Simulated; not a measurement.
# SrTl3 (Pm-3m): charge-density difference against the sublattices, by script

Aim: a charge-density difference against the sublattices, for SrTl3 (Pm-3m), run from a script.

All numbers are computed with the Python package of the program. Level of theory: DFT PBEsol, plane waves, PAW.

## (1) The structure

Symmetry: Pm-3m, No. 221, cubic system. Conventional cell: a = 4.944 Å, b = 4.944 Å, c = 4.944 Å, α = 90.00°, β = 90.00°, γ = 90.00°. Sr (site symmetry m-3m) is surrounded by 12 Tl at 3.50 Å. Tl (site symmetry 4/mmm) has 4 Sr at 3.50 Å and 8 Tl at 3.50 Å as nearest neighbours.

No structure file is read: the coordinates are typed or built in the script.

## (2) The script

File drho_srtl3.py:

```python
import dft as az
import numpy as np

params = {
    'functional': 'pbesol',
    'smearing': 'Gaussian',
    'smearing_width': 0.15,
    'cutoff': 460,
    'kgrid': (5, 5, 5),
}

vectors0 = np.array([
    [4.944187, 0.0, 0.0],
    [0.0, 4.944187, 0.0],
    [0.0, 0.0, 4.944187],
])
sites = [
    ('Sr', [0.0, 0.0, 0.0]),
    ('Tl', [0.0, 0.5, 0.5]),
    ('Tl', [0.5, 0.0, 0.5]),
    ('Tl', [0.5, 0.5, 0.0]),
]


def make_crystal(cell):
    crystal = az.Crystal(lattice=az.Lattice.of(cell))
    for symbol, position in sites:
        crystal = crystal.atom(symbol, position)
    return crystal


def main() -> None:
    def solve(crystal):
        return (
            crystal.calculation()
            .functional(params['functional'])
            .occupations(params['smearing'], width=params['smearing_width'])
            .basis(params['cutoff'], grid_basis='typed')
            .kpoints(*params['kgrid'])
            .density()
            .run(threads=1)
        )


    whole = solve(make_crystal(vectors0))
    difference = whole.density().channels[0].density_e_per_ang3.copy()
    binding = whole.report['free_energy_ev']
    for element in ['Sr', 'Tl']:
        part = az.Crystal(lattice=az.Lattice.of(vectors0))
        for symbol, position in sites:
            if symbol == element:
                part = part.atom(symbol, position)
        alone = solve(part)
        difference -= alone.density().channels[0].density_e_per_ang3
        binding -= alone.report['free_energy_ev']
        print(f'{element} sublattice: {alone.report["n_electrons"]:g} electrons, {alone.report["n_iterations"]} iterations')

    voxel = abs(np.linalg.det(vectors0)) / difference.size
    print(f'energy of the crystal less its unpolarised sublattices: {binding / len(sites):.4f} eV/atom')
    print(f'net charge of the difference {difference.sum() * voxel:.5f} e, charge moved {0.5 * np.abs(difference).sum() * voxel:.3f} e')
    print(f'extremes {difference.min():.4f} and {difference.max():.4f} e/A^3')
    for (symbol, position) in sites:
        index = tuple(int(round(p * n)) % n for p, n in zip(position, difference.shape))
        print(f'  change of the pseudo-density at the grid point nearest {symbol}: {difference[index]:+.4f} e/A^3')


if __name__ == '__main__':
    main()
```

## (3) The input behind the calls

The engine receives this input (first run):

```yaml
crystal:
  lattice:
    - [4.944187, 0.0, 0.0]
    - [0.0, 4.944187, 0.0]
    - [0.0, 0.0, 4.944187]
  atoms:
    - { symbol: Sr, position: [0.0, 0.0, 0.0] }
    - { symbol: Tl, position: [0.0, 0.5, 0.5] }
    - { symbol: Tl, position: [0.5, 0.0, 0.5] }
    - { symbol: Tl, position: [0.5, 0.5, 0.0] }
basis:
  ecutwfc: 460.0
  fft_grid_basis: typed
kpoints:
  mp_grid:
    grid: [5, 5, 5]
hamiltonian:
  xc: pbesol
scf:
  occupations:
    method: gaussian
    width: 0.15
output:
  write_density: true
```

## (4) Running it

Run with:

```sh
> python drho_srtl3.py
```

Standard output:

```text
Sr sublattice: 10 electrons, 7 iterations
Tl sublattice: 39 electrons, 6 iterations
energy of the crystal less its unpolarised sublattices: -0.7382 eV/atom
net charge of the difference 0.00000 e, charge moved 0.424 e
extremes -0.0485 and 0.0167 e/A^3
  change of the pseudo-density at the grid point nearest Sr: -0.0485 e/A^3
  change of the pseudo-density at the grid point nearest Tl: +0.0128 e/A^3
  change of the pseudo-density at the grid point nearest Tl: +0.0128 e/A^3
  change of the pseudo-density at the grid point nearest Tl: +0.0128 e/A^3
```

Wall time 3.8 s (1 thread of Arm Neoverse V2, shared host); peak memory 0.4 GiB.

## (5) Inputs of later runs

The engine's inputs for the other runs:

Run 2, against run 1:

```diff
@@ -8,3 +7,0 @@
-    - { symbol: Tl, position: [0.0, 0.5, 0.5] }
-    - { symbol: Tl, position: [0.5, 0.0, 0.5] }
-    - { symbol: Tl, position: [0.5, 0.5, 0.0] }
```

Run 3, against run 1:

```diff
@@ -7 +6,0 @@
-    - { symbol: Sr, position: [0.0, 0.0, 0.0] }
```

## (6) What the script built

Run 3 starts from these 3 atoms:

```xyz
3
Lattice="4.944 0.000 0.000 0.000 4.944 0.000 0.000 0.000 4.944" Properties=species:S:1:pos:R:3 pbc="T T T"
Tl    0.000    2.472    2.472
Tl    2.472    0.000    2.472
Tl    2.472    2.472    0.000
```

## (7) The runs side by side

From the records of these 3 runs:

```tsv
run	system	energy (eV/atom)	volume (Å³/atom)	SCF cycles	CPU time (s)
1	SrTl3 (4 atoms)	-9345.1109	30.22	6	1.5
2	Sr (1 atom)	-3491.2383	120.86	7	0.52
3	Tl (3 atoms)	-11295.4174	40.29	6	1.1
```

Energies are free energies F = E - TS of the smeared occupations. Totals carry meaning only in balanced differences at one level of theory.

## (8) What came out

```
                    quantity            value
                charge moved          0.424 e
crystal less its sublattices  -0.7382 eV/atom
               runs compared                3
```

**Reading.** All 3 runs converged, in 6 to 7 cycles. Notes:
- For a metal this k-point mesh is coarse: on a finer one energies can move by several to tens of meV an atom and pressures by half a GPa or more, differences at one mesh by less.
- Spin-orbit coupling, which matters for elements this heavy, is left out.
- Densities and potentials on the grid are those of the valence electrons, and inside the cores they hang on the potentials used.
- The structure comes from a database of computed cells and needn't be a stable or known phase.
- Charge moved counts every rearrangement, bonding and polarisation too, and is no transfer between atoms; the bare sublattices are artificial references.
